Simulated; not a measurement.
# TeAs2: structure types compared, part 2 of 3

Aim: relax 2 candidate structures of TeAs2 by the same steps and rank them by energy.

DFT PBE, scalar-relativistic, plane waves, PAW. The steps go on from the part before.

## Step 6: Candidate B: MoSi2 (C11b) type (I4/mmm, No. 139)

Symmetry: I4/mmm, No. 139, tetragonal system. The conventional cell has a = 3.907 Å, b = 3.907 Å, c = 9.583 Å, α = 90.00°, β = 90.00°, γ = 90.00°. Te (site symmetry 4/mmm) has 10 As at 3.18 to 3.21 Å as nearest neighbours. As (site symmetry 4mm) has 5 As at 3.16 to 3.21 Å and 5 Te at 3.18 to 3.21 Å as nearest neighbours.

```cif
data_structure
_symmetry_space_group_name_H-M 'I4/mmm'
_symmetry_Int_Tables_number 139
_cell_length_a 3.9066
_cell_length_b 3.9066
_cell_length_c 9.5834
_cell_angle_alpha 90.000
_cell_angle_beta 90.000
_cell_angle_gamma 90.000
_cell_volume 146.26
loop_
_atom_site_label
_atom_site_type_symbol
_atom_site_symmetry_multiplicity
_atom_site_Wyckoff_symbol
_atom_site_fract_x
_atom_site_fract_y
_atom_site_fract_z
_atom_site_occupancy
Te1 Te 2 a 0.00000 0.00000 0.00000 1
As1 As 4 e 0.50000 0.50000 0.16500 1
```

## Step 7: Probe: one point at the start (candidate B)

input.yaml

```yaml
crystal:
  lattice:
    - [-1.9532952418, 1.9532952418, 4.7916773899]
    - [1.9532952418, -1.9532952418, 4.7916773899]
    - [1.9532952418, 1.9532952418, -4.7916773899]
  atoms:
    - { symbol: Te, position: [0.0, 0.0, 0.0] }
    - { symbol: As, position: [0.665, 0.665, 0.0] }
    - { symbol: As, position: [0.335, 0.335, 0.0] }
basis:
  ecutwfc: 420
kpoints:
  mp_grid: { grid: [6, 6, 6] }
hamiltonian:
  xc: pbe
scf:
  occupations: { method: gaussian, width: 0.1 }
  lower_state_search: "off"
output:
  forces: true
  stress: true
  eigenvalues: true
```

Run with:

```bash
$ dft run input.yaml --threads 1 --pin off --max-ram 2560MiB --backend cpu --events-out ev --progress --plain --runs-dir out
```

Standard output (excerpt; [...] marks lines left out):

```text
[...]
SCF converged after 7 iterations
Free energy (F): -16690.556429 eV
[...]
E sigma→0 (E₀):  -16690.548565 eV
Entropy (-TS):   -0.015728 eV (-5.243 meV/atom)
Fermi energy:    10.538356 eV
[...]
--- Forces (eV/Å), atoms counted from 1 ---
  atom   1  Te     0.00000000     0.00000000     0.00000000
  atom   2  As     0.00000000     0.00000000    -0.10548894
  atom   3  As    -0.00000000    -0.00000000     0.10548894
[...]
--- Stress (GPa, compression-positive) ---
       -3.591345       0.000000      -0.000000
        0.000000      -3.591345      -0.000000
       -0.000000      -0.000000      -5.600405
  P = ⅓ Tr σ = -4.2610 GPa (-42.610 kbar)
--- Band table (eV; the first three rows and the last of 30) ---
[...]
```

It took 1.7 s on 1 thread of Intel Xeon 6975P-C (Granite Rapids), shared host; peak memory 0.41 GiB.

The probe gives pressure -4.3 GPa, largest force 0.11 eV/Å, gap on this mesh none (metal). Stress or forces are large, so a loose relaxation on a coarse mesh comes first.

## Step 8: A loose first relaxation (candidate B)

Edit input.yaml of step 7 so:

```diff
@@ -22 +22,6 @@
   eigenvalues: true
+relax:
+  adjacent_minimum: "off"
+  f_tol: 0.04
+  max_steps: 70
+  cell: { stress_tol: 0.4 }
```

Run with:

```bash
$ dft run input.yaml --threads 1 --pin off --max-ram 2560MiB --backend cpu --events-out ev --progress --plain --runs-dir out
```

Standard output:

```text
Warning: RAYON_NUM_THREADS=1 ignored (pool sized by the plan → 1); use --threads N
basis.fft_grid_basis auto: the FFT boxes are laid along the combinations [[1, 0, 1], [0, 1, 1], [0, 0, 1]] of the cell's own vectors, 3.907, 3.907 and 5.531 Å long. The dense box has 27×27×40 points. Along the cell's own vectors, as sized, it would have 40×40×40, 2.19 times as many. Of the 16 symmetry operations that the crystal satisfies within crystal.symmetry.tolerance (time reversal apart; of a slab, those that keep its plane) the dense box along the cell's own vectors carries 16, and the one as laid loses 12 of those. basis.fft_grid_basis: typed keeps the cell's own vectors: state it where this run's energies or levels are differenced outside the engine with another run's, or held beside a run that keeps those vectors.
Engine: dft, x86_64-unknown-linux-gnu
Pseudopotentials: kind: paw
Pseudopotential: Te, paw, valence charge 16, recommended cutoff 420 eV (normal), Te.paw
Pseudopotential: As, paw, valence charge 15, recommended cutoff 420 eV (normal), As.paw
Functional definition: PBE
  parameter kappa = 0.804
  parameter beta = 0.06672455060314922
  exchange = pbe_x(kappa = kappa, mu = beta*pi^2/3)
  correlation = pbe_c(beta = beta)
Crystal: 3 atoms, lattice volume = 73.128 Å³
Basis set: ecut = 420 eV, 1453 PW (Γ), FFT grids on a1+a3, a2+a3, a3, exchange–correlation on 54×54×80 points (8 copies of the dense FFT grid, shifted against one another)
Bands: 28, of which v1, the nominal top of the filled ones, is band 23 counted from 1 (22 counted from 0)
Symmetry: 16 space group operations
Space group: I4/mmm (ITA 139), of the structure as read, at distance tolerance 4.2e-5 Å
k-points: 30 of 216
Non-local potential: Te, projectors of the file, l = 0: 2, l = 1: 2, l = 2: 2, l = 3: 2
Non-local potential: As, projectors of the file, l = 0: 2, l = 1: 2, l = 2: 3, l = 3: 1
PAW form: soft (Blöchl's): semilocal exchange-correlation on the pseudo side does not see the compensation charge
PAW one-centre angular grid: Te, 590 points (default); XC on 64 Gauss nodes
PAW one-centre angular grid: As, 590 points (default); XC on 64 Gauss nodes
Initial density: superposition of atomic densities (neutral atoms: chi_scale 0, normalization atom), corrected by the library's trained network
Initial wavefunctions: pseudopotential atomic-orbital guess
Functional: x = pbe(κ = 0.804, μ = 0.2195149727645171), c = pbe(β = 0.06672455060314922)
SCF iter   1: F=—  HF=-16690.561661 eV  |F-HF|=—  |Δ(HF+E_count)|=         —  Δρ=3.09e-3  dr2=2.14e-2  ethr=1.77e-3  ⟨swp⟩=6.0  Hψ=3471  notcnv=0
preconditioner: auto → Kerker (q_TF=auto, 2.525 Å⁻¹)  [metal: Δε(μ)=0.031 eV  Ē_g=8.468 eV  σ=0.100 eV  W_gap=0.17  n_scr=14 (ndim 8)  ℏωp=17.4 eV  f_vac=0.000  D(μ)=3.08/eV (n_scr^D=32)]
SCF iter   2: F=—  HF=-16690.558389 eV  |F-HF|=—  |Δ(HF+E_count)|=   3.27e-3  Δρ=2.09e-3  dr2=1.04e-2  ethr=4.66e-5  ⟨swp⟩=1.2  Hψ=1088  notcnv=0
SCF iter   3: F=—  HF=-16690.556690 eV  |F-HF|=—  |Δ(HF+E_count)|=   1.70e-3  Δρ=3.97e-4  dr2=1.97e-4  ethr=2.27e-5  ⟨swp⟩=2.4  Hψ=1067  notcnv=0
SCF iter   4: F=—  HF=-16690.556427 eV  |F-HF|=—  |Δ(HF+E_count)|=   2.63e-4  Δρ=1.97e-4  dr2=3.09e-5  ethr=4.28e-7  ⟨swp⟩=2.0  Hψ=1405  notcnv=0
SCF iter   5: F=—  HF=-16690.556428 eV  |F-HF|=—  |Δ(HF+E_count)|=   7.78e-7  Δρ=9.42e-5  dr2=8.37e-6  ethr=6.71e-8  ⟨swp⟩=2.1  Hψ=1498  notcnv=0
SCF iter   6: F=—  HF=-16690.556430 eV  |F-HF|=—  |Δ(HF+E_count)|=   1.60e-6  Δρ=2.31e-5  dr2=7.15e-7  ethr=1.82e-8  ⟨swp⟩=2.0  Hψ=1039  notcnv=0
SCF iter   7: F=-16690.556429 eV  HF=-16690.556430 eV  |F-HF|=6.78e-8  |Δ(HF+E_count)|=   1.25e-8  Δρ=5.63e-6  dr2=3.96e-8  ethr=2.17e-10  ⟨swp⟩=7.3  Hψ=3803  notcnv=0
SCF 1 converged in 7 iterations: F = -16690.556429 eV  dr2 = 3.96e-8
relax step   1: F+E_penalty+E_count = -16690.55642947 eV  Δ(F+E_penalty+E_count) = +0.000e0 eV  max|allowed force component| = 1.055e-1 eV/Å  Δτ_max = 0.0000 Å  P = -4.261 GPa  Ω = 73.128 Å³  (7 SCF iters, dr2 threshold 1.00e-7 eV, accepted)
Crystal: 3 atoms, lattice volume = 65.960 Å³
Basis set: ecut = 420 eV, 1291 PW (Γ), FFT grids on a1+a3, a2+a3, a3, exchange–correlation on 54×54×80 points (8 copies of the dense FFT grid, shifted against one another)
Initial density: handed on by an earlier stage of this run
Initial wavefunctions: those handed on with the density
iter 1 solved again at ethr=3.05e-5 eV; its pass at ethr=3.10e-3 eV (dr2=1.40e-2 eV) is discarded
SCF iter   1: F=—  HF=-16690.630049 eV  |F-HF|=—  |Δ(HF+E_count)|=         —  Δρ=2.99e-3  dr2=1.42e-2  ethr=3.05e-5  ⟨swp⟩=2.0  Hψ=4348  notcnv=0
preconditioner: auto → Kerker (q_TF=auto, 2.569 Å⁻¹)  [metal: Δε(μ)=0.045 eV  Ē_g=8.995 eV  σ=0.100 eV  W_gap=0.24  n_scr=14 (ndim 8)  ℏωp=18.3 eV  f_vac=0.000  D(μ)=3.44/eV (n_scr^D=32)]
SCF iter   2: F=—  HF=-16690.628519 eV  |F-HF|=—  |Δ(HF+E_count)|=   1.53e-3  Δρ=2.05e-3  dr2=6.84e-3  ethr=3.05e-5  ⟨swp⟩=1.0  Hψ=840  notcnv=0
SCF iter   3: F=—  HF=-16690.627267 eV  |F-HF|=—  |Δ(HF+E_count)|=   1.25e-3  Δρ=4.21e-4  dr2=2.37e-4  ethr=1.49e-5  ⟨swp⟩=2.0  Hψ=924  notcnv=0
SCF iter   4: F=—  HF=-16690.627128 eV  |F-HF|=—  |Δ(HF+E_count)|=   1.39e-4  Δρ=1.86e-4  dr2=1.22e-5  ethr=5.16e-7  ⟨swp⟩=2.0  Hψ=1382  notcnv=0
SCF iter   5: F=—  HF=-16690.627131 eV  |F-HF|=—  |Δ(HF+E_count)|=   3.02e-6  Δρ=3.14e-5  dr2=8.17e-7  ethr=2.66e-8  ⟨swp⟩=2.0  Hψ=1383  notcnv=0
SCF iter   6: F=-16690.627131 eV  HF=-16690.627131 eV  |F-HF|=4.95e-8  |Δ(HF+E_count)|=   3.49e-8  Δρ=1.29e-5  dr2=1.48e-7  ethr=6.52e-10  ⟨swp⟩=6.9  Hψ=3882  notcnv=0
SCF 2 converged in 6 iterations: F = -16690.627131 eV  dr2 = 1.48e-7
relax step   2: F+E_penalty+E_count = -16690.62713112 eV  Δ(F+E_penalty+E_count) = -7.070e-2 eV  max|allowed force component| = 1.536e-1 eV/Å  Δτ_max = 0.0192 Å  P = +2.337 GPa  Ω = 65.960 Å³  energy of the carried Pulay correction = +1.218e-3 eV  (6 SCF iters, dr2 threshold 3.00e-7 eV, accepted)
Crystal: 3 atoms, lattice volume = 68.163 Å³
Basis set: ecut = 420 eV, 1347 PW (Γ), FFT grids on a1+a3, a2+a3, a3, exchange–correlation on 54×54×80 points (8 copies of the dense FFT grid, shifted against one another)
iter 1 solved again at ethr=3.34e-6 eV; its pass at ethr=3.10e-3 eV (dr2=1.54e-3 eV) is discarded
SCF iter   1: F=—  HF=-16690.656175 eV  |F-HF|=—  |Δ(HF+E_count)|=         —  Δρ=1.31e-3  dr2=1.60e-3  ethr=3.34e-6  ⟨swp⟩=2.1  Hψ=4429  notcnv=0
preconditioner: auto → Kerker (q_TF=auto, 2.555 Å⁻¹)  [metal: Δε(μ)=0.072 eV  Ē_g=8.839 eV  σ=0.100 eV  W_gap=0.38  n_scr=14 (ndim 8)  ℏωp=18.0 eV  f_vac=0.000  D(μ)=2.38/eV (n_scr^D=14)]
SCF iter   2: F=—  HF=-16690.656024 eV  |F-HF|=—  |Δ(HF+E_count)|=   1.52e-4  Δρ=8.34e-4  dr2=7.44e-4  ethr=3.34e-6  ⟨swp⟩=1.0  Hψ=840  notcnv=0
SCF iter   3: F=—  HF=-16690.655921 eV  |F-HF|=—  |Δ(HF+E_count)|=   1.03e-4  Δρ=1.20e-4  dr2=3.08e-5  ethr=1.62e-6  ⟨swp⟩=2.0  Hψ=909  notcnv=0
SCF iter   4: F=—  HF=-16690.655912 eV  |F-HF|=—  |Δ(HF+E_count)|=   8.87e-6  Δρ=6.15e-5  dr2=6.17e-6  ethr=6.69e-8  ⟨swp⟩=2.0  Hψ=1378  notcnv=0
SCF iter   5: F=—  HF=-16690.655911 eV  |F-HF|=—  |Δ(HF+E_count)|=   1.55e-6  Δρ=1.75e-5  dr2=5.00e-7  ethr=1.34e-8  ⟨swp⟩=2.0  Hψ=1370  notcnv=0
SCF iter   6: F=-16690.655911 eV  HF=-16690.655911 eV  |F-HF|=1.10e-8  |Δ(HF+E_count)|=   5.63e-8  Δρ=5.93e-6  dr2=3.51e-8  ethr=6.52e-10  ⟨swp⟩=5.9  Hψ=3355  notcnv=0
SCF 3 converged in 6 iterations: F = -16690.655911 eV  dr2 = 3.51e-8
relax step   3: F+E_penalty+E_count = -16690.65591069 eV  Δ(F+E_penalty+E_count) = -2.878e-2 eV  max|allowed force component| = 3.147e-1 eV/Å  Δτ_max = 0.0218 Å  P = +0.334 GPa  Ω = 68.163 Å³  energy of the carried Pulay correction = +8.304e-4 eV  (6 SCF iters, dr2 threshold 3.00e-7 eV, accepted)
[... from here on, the SCF cycles and remarks between the steps are left out ...]
relax step   4: F+E_penalty+E_count = -16690.76999480 eV  Δ(F+E_penalty+E_count) = -1.141e-1 eV  max|allowed force component| = 2.985e-1 eV/Å  Δτ_max = 0.1880 Å  P = -1.501 GPa  Ω = 73.938 Å³  energy of the carried Pulay correction = -1.302e-4 eV  (7 SCF iters, dr2 threshold 3.00e-7 eV, accepted)
relax step   5: F+E_penalty+E_count = -16690.81763257 eV  Δ(F+E_penalty+E_count) = -4.764e-2 eV  max|allowed force component| = 2.793e-1 eV/Å  Δτ_max = 0.0370 Å  P = -0.789 GPa  Ω = 73.950 Å³  energy of the carried Pulay correction = -1.321e-4 eV  (6 SCF iters, dr2 threshold 3.00e-7 eV, accepted)
relax step   6: F+E_penalty+E_count = -16690.86473626 eV  Δ(F+E_penalty+E_count) = -4.710e-2 eV  max|allowed force component| = 4.186e-2 eV/Å  Δτ_max = 0.0613 Å  P = +0.021 GPa  Ω = 75.148 Å³  energy of the carried Pulay correction = -3.219e-4 eV  (6 SCF iters, dr2 threshold 3.00e-7 eV, accepted)
relax step   7: F+E_penalty+E_count = -16690.90168025 eV  Δ(F+E_penalty+E_count) = -3.694e-2 eV  max|allowed force component| = 2.037e-1 eV/Å  Δτ_max = 0.0302 Å  P = -0.442 GPa  Ω = 75.879 Å³  energy of the carried Pulay correction = -4.363e-4 eV  (7 SCF iters, dr2 threshold 3.00e-7 eV, accepted)
relax step   8: F+E_penalty+E_count = -16690.91147574 eV  Δ(F+E_penalty+E_count) = -9.795e-3 eV  max|allowed force component| = 1.007e-1 eV/Å  Δτ_max = 0.0584 Å  P = +1.208 GPa  Ω = 77.407 Å³  energy of the carried Pulay correction = -6.717e-4 eV  (7 SCF iters, dr2 threshold 3.00e-7 eV, accepted)
relax step   9: F+E_penalty+E_count = -16690.91894562 eV  Δ(F+E_penalty+E_count) = -7.470e-3 eV  max|allowed force component| = 1.353e-1 eV/Å  Δτ_max = 0.0242 Å  P = +1.304 GPa  Ω = 79.056 Å³  energy of the carried Pulay correction = -9.206e-4 eV  (7 SCF iters, dr2 threshold 3.00e-7 eV, accepted)
relax step  10: F+E_penalty+E_count = -16690.70060679 eV  Δ(F+E_penalty+E_count) = +2.183e-1 eV  max|allowed force component| = 2.524e0 eV/Å  Δτ_max = 0.1392 Å  P = +2.415 GPa  Ω = 90.386 Å³  energy of the carried Pulay correction = -2.496e-3 eV  (6 SCF iters, dr2 threshold 3.00e-7 eV, rejected (line search))
relax step  11: F+E_penalty+E_count = -16690.92028683 eV  Δ(F+E_penalty+E_count) = -1.341e-3 eV  max|allowed force component| = 1.917e-1 eV/Å  Δτ_max = 0.0067 Å  P = -0.862 GPa  Ω = 82.976 Å³  energy of the carried Pulay correction = -1.491e-3 eV  (8 SCF iters, accepted)
relax step  12: F+E_penalty+E_count = -16690.92800610 eV  Δ(F+E_penalty+E_count) = -7.719e-3 eV  max|allowed force component| = 2.270e-1 eV/Å  Δτ_max = 0.0440 Å  P = +0.192 GPa  Ω = 84.093 Å³  energy of the carried Pulay correction = -1.648e-3 eV  (6 SCF iters, dr2 threshold 3.00e-7 eV, accepted)
relax step  13: F+E_penalty+E_count = -16690.92702894 eV  Δ(F+E_penalty+E_count) = +9.772e-4 eV  max|allowed force component| = 2.303e-1 eV/Å  Δτ_max = 0.0137 Å  P = -0.425 GPa  Ω = 83.785 Å³  energy of the carried Pulay correction = -1.605e-3 eV  (5 SCF iters, dr2 threshold 3.00e-7 eV, rejected (line search))
relax step  14: F+E_penalty+E_count = -16690.93113851 eV  Δ(F+E_penalty+E_count) = -3.132e-3 eV  max|allowed force component| = 1.276e-2 eV/Å  Δτ_max = 0.0119 Å  P = -0.041 GPa  Ω = 83.466 Å³  energy of the carried Pulay correction = -1.560e-3 eV  (6 SCF iters, accepted)
Initial wavefunctions: pseudopotential atomic-orbital guess (no wavefunctions were taken with the density)
iter 1 solved again at ethr=6.13e-8 eV; its pass at ethr=3.10e-3 eV (dr2=2.82e-5 eV) is discarded
SCF iter   1: F=—  HF=-16690.932279 eV  |F-HF|=—  |Δ(HF+E_count)|=         —  Δρ=3.27e-4  dr2=3.82e-6  ethr=6.13e-8  ⟨swp⟩=3.2  Hψ=5632  notcnv=0
preconditioner: auto → LDOS  [metal: Δε(μ)=0.105 eV  Ē_g=8.632 eV  σ=0.100 eV  W_gap=0.46  n_scr=24 (ndim 8)  ℏωp=16.3 eV  f_vac=0.022  D(μ)=2.01/eV (n_scr^D=10)  β→1.0]
SCF iter   2: F=—  HF=-16690.933176 eV  |F-HF|=—  |Δ(HF+E_count)|=   8.98e-4  Δρ=2.57e-5  dr2=3.75e-7  ethr=8.30e-9  ⟨swp⟩=2.0  Hψ=1531  notcnv=0
SCF iter   3: F=—  HF=-16690.933175 eV  |F-HF|=—  |Δ(HF+E_count)|=   1.56e-6  Δρ=1.18e-5  dr2=4.81e-8  ethr=8.16e-10  ⟨swp⟩=2.0  Hψ=1533  notcnv=0
SCF iter   4: F=—  HF=-16690.933175 eV  |F-HF|=—  |Δ(HF+E_count)|=   6.85e-7  Δρ=3.07e-6  dr2=4.45e-9  ethr=1.05e-10  ⟨swp⟩=2.0  Hψ=1383  notcnv=0
SCF iter   5: F=-16690.933176 eV  HF=-16690.933176 eV  |F-HF|=2.47e-10  |Δ(HF+E_count)|=   3.55e-8  Δρ=5.48e-7  dr2=3.55e-10  ethr=4.17e-12  ⟨swp⟩=5.8  Hψ=3445  notcnv=0
SCF 15 converged in 5 iterations: F = -16690.933176 eV  dr2 = 3.55e-10
relax step  15: F+E_penalty+E_count = -16690.93317551 eV  Δ(F+E_penalty+E_count) = -2.037e-3 eV  max|allowed force component| = 1.286e-2 eV/Å  Δτ_max = 0.0000 Å  P = -0.018 GPa  Ω = 83.466 Å³  stress off target by 7.22e-2 GPa  SCF on the basis re-selected at this cell (its energy is not comparable with the rows above)  (5 SCF iters)
basis re-selected at this cell: Δ(F+E_penalty+E_count) = -2.037e-3 eV, ΔP = +0.022 GPa vs the last step (what re-selecting the basis moved, of the pressure what is left beyond the Pulay correction that the steps carried, after the strain that the cell walked since its last selection, with what the two solves' SCF thresholds leave and, on support functions, any second-order correction that the steps lacked; it is no measure of the basis error at this ecutwfc). This SCF's stress stands 7.22e-2 GPa from its target on what of the cell is left free (relax.cell.stress_tol is 4.00e-1 GPa) and its largest allowed force component is 1.29e-2 eV/Å (relax.f_tol is 4.00e-2 eV/Å): within both
SCF converged after 5 iterations
Free energy (F): -16690.933176 eV
Harris-Foulkes:  -16690.933176 eV  (|F-HF|=2.47e-10)
Internal energy: -16690.923149 eV  (E = F + TS)
E sigma→0 (E₀):  -16690.928162 eV
Entropy (-TS):   -0.010026 eV (-3.342 meV/atom)
Fermi energy:    8.678781 eV
--- Per-component energies (eV) ---
  E_band       = -790.526419
  E_kinetic    = 382.682761
  E_local      = -5140.907020  (includes V_loc(G=0)·N_el)
  E_nonlocal   = -1652.667672
  E_hartree    = 2896.243037
  E_xc         = -281.245169
  E_vxc        = -260.396094  (∫ρ·V_xc dr)
  E_paw        = -8330.103673  (= ΣΔE_a)
  E_vpaw       = 88.274553  (= ΣTr[D̂ρ^β])
  E_aug_tail   = -0.000152  (compensation charges beyond the density's cutoff)
  E_ewald      = -4564.925260
  E_smearing   = -0.010026  (= −TS)
  E_closure    = -0.000000  (closes the sum)
  Σ components = -16690.933176   (vs F -16690.933176, Δ=0.00e0)
--- Forces (eV/Å), atoms counted from 1 ---
  atom   1  Te     0.00000000     0.00000000     0.00000000
  atom   2  As     0.00000000     0.00000000    -0.01285704
  atom   3  As     0.00000000    -0.00000000     0.01285704
  max |Σ_I F_I| component: 3.47e-18 eV/Å
--- Stress (GPa, compression-positive) ---
        0.008445       0.000000       0.000000
        0.000000       0.008445       0.000000
        0.000000       0.000000      -0.072209
  P = ⅓ Tr σ = -0.0184 GPa (-0.184 kbar)
--- Band table (eV; the first three rows and the last of 30) ---
  k-point 0: bands = ["-28.8047", "-28.8002", "-28.7570", "-28.7570", "-28.7504", "-27.4338", "-27.4144", "-27.4133", "-27.4085", "-27.4075", "-27.3880", "-27.3880", "-27.3320", "-27.3320", "-27.2730", "-5.5957", "-0.4759", "-0.3290", "4.5002", "4.9726", "4.9726", "6.9365", "8.7795", "8.7795", "11.5442", "11.5442", "11.7752", "14.2788"]
  k-point 1: bands = ["-28.8032", "-28.8005", "-28.7574", "-28.7572", "-28.7499", "-27.4337", "-27.4141", "-27.4138", "-27.4081", "-27.4075", "-27.3881", "-27.3880", "-27.3321", "-27.3319", "-27.2727", "-5.1684", "-1.1817", "-0.3257", "4.2001", "4.5586", "5.8474", "7.0469", "8.0386", "8.3600", "10.4579", "11.7648", "13.5491", "13.7522"]
  k-point 2: bands = ["-28.8013", "-28.8005", "-28.7578", "-28.7576", "-28.7489", "-27.4335", "-27.4145", "-27.4134", "-27.4078", "-27.4073", "-27.3886", "-27.3882", "-27.3322", "-27.3315", "-27.2724", "-4.0705", "-2.2152", "-0.1178", "3.1230", "4.3859", "5.4209", "5.6418", "7.0314", "10.0048", "10.2525", "12.3055", "12.9465", "14.4463"]
  k-point 29: bands = ["-28.8047", "-28.8002", "-28.7570", "-28.7570", "-28.7504", "-27.4341", "-27.4146", "-27.4130", "-27.4083", "-27.4078", "-27.3887", "-27.3887", "-27.3313", "-27.3313", "-27.2727", "-5.3919", "-1.4398", "-0.3848", "4.7499", "4.7499", "6.8086", "7.8892", "9.7521", "9.7521", "10.5390", "11.3333", "11.3333", "11.3599"]
--- Relaxed structure (14 steps of the walk, 12 accepted, 1 SCFs on fresh bases) ---
  F+E_penalty+E_count = -16690.93317551 eV   max|allowed force component| = 1.286e-2 eV/Å   (the final SCF, on the basis selected at the relaxed cell)
  cell:  # Å, volume = 83.4664 Å³
    - [-2.0151481116685597, 2.0151481116685597, 5.138514704462642]
    - [2.0151481116685597, -2.0151481116685597, 5.138514704462642]
    - [2.0151481116685597, 2.0151481116685597, -5.138514704462642]
  atoms:
    - { symbol: Te, position: [-3.318594005647901e-19, -3.3185940056478935e-19, 1.3190346939134702e-33] }
    - { symbol: As, position: [0.6150326327618217, 0.6150326327618217, -5.216107488058694e-34] }
    - { symbol: As, position: [0.3849673672381785, 0.3849673672381785, -6.8748460473752276e-34] }
```

Wall time 29 s (1 thread of Intel Xeon 6975P-C (Granite Rapids), shared host); peak memory 0.44 GiB.

Relaxation path:

| step | E - E(step 1) (eV/cell) | largest force component (eV/Å) | pressure (GPa) | volume (Å³) |
| --- | --- | --- | --- | --- |
| 1 | 0.0000 | 0.1055 | -4.26 | 73.13 |
| 2 | -0.0707 | 0.1536 | 2.34 | 65.96 |
| 3 | -0.0995 | 0.3147 | 0.33 | 68.16 |
| 4 | -0.2136 | 0.2985 | -1.50 | 73.94 |
| 5 | -0.2612 | 0.2793 | -0.79 | 73.95 |
| 6 | -0.3083 | 0.0419 | 0.02 | 75.15 |
| 7 | -0.3453 | 0.2037 | -0.44 | 75.88 |
| 8 | -0.3550 | 0.1007 | 1.21 | 77.41 |
| 9 | -0.3625 | 0.1353 | 1.30 | 79.06 |
| 10 | -0.1442 | 2.5238 | 2.41 | 90.39 |
| 11 | -0.3639 | 0.1917 | -0.86 | 82.98 |
| 12 | -0.3716 | 0.2270 | 0.19 | 84.09 |
| 13 | -0.3706 | 0.2303 | -0.42 | 83.78 |
| 14 | -0.3747 | 0.0128 | -0.04 | 83.47 |
| 15 | -0.3767 | 0.0129 | -0.02 | 83.47 |

Step 1 is the start. Step 15 repeats the geometry before it on a plane-wave basis chosen anew for that cell, so its energy need not be comparable with the rows above. Steps 10, 13 were tried and not accepted.

Lengths and angles in the start's conventional setting:

|  | before | after | change |
| --- | --- | --- | --- |
| a (Å) | 3.907 | 4.030 | +3.2 % |
| b (Å) | 3.907 | 4.030 | +3.2 % |
| c (Å) | 9.583 | 10.277 | +7.2 % |
| volume (Å³/atom) | 24.38 | 27.82 | +14.1 % |
| shortest distance (Å) | 3.163 | 2.364 | -25.2 % |
| space group (0.01 Å) | I4/mmm | I4/mmm | same |

The end holds layers, chains or molecules that no bond joins, and this functional has no dispersion term, so the space between them comes out too large.

Forces and stress were held to the start's 16 operations: a distortion of lower symmetry was not tested.

[end of part 2 of 3]
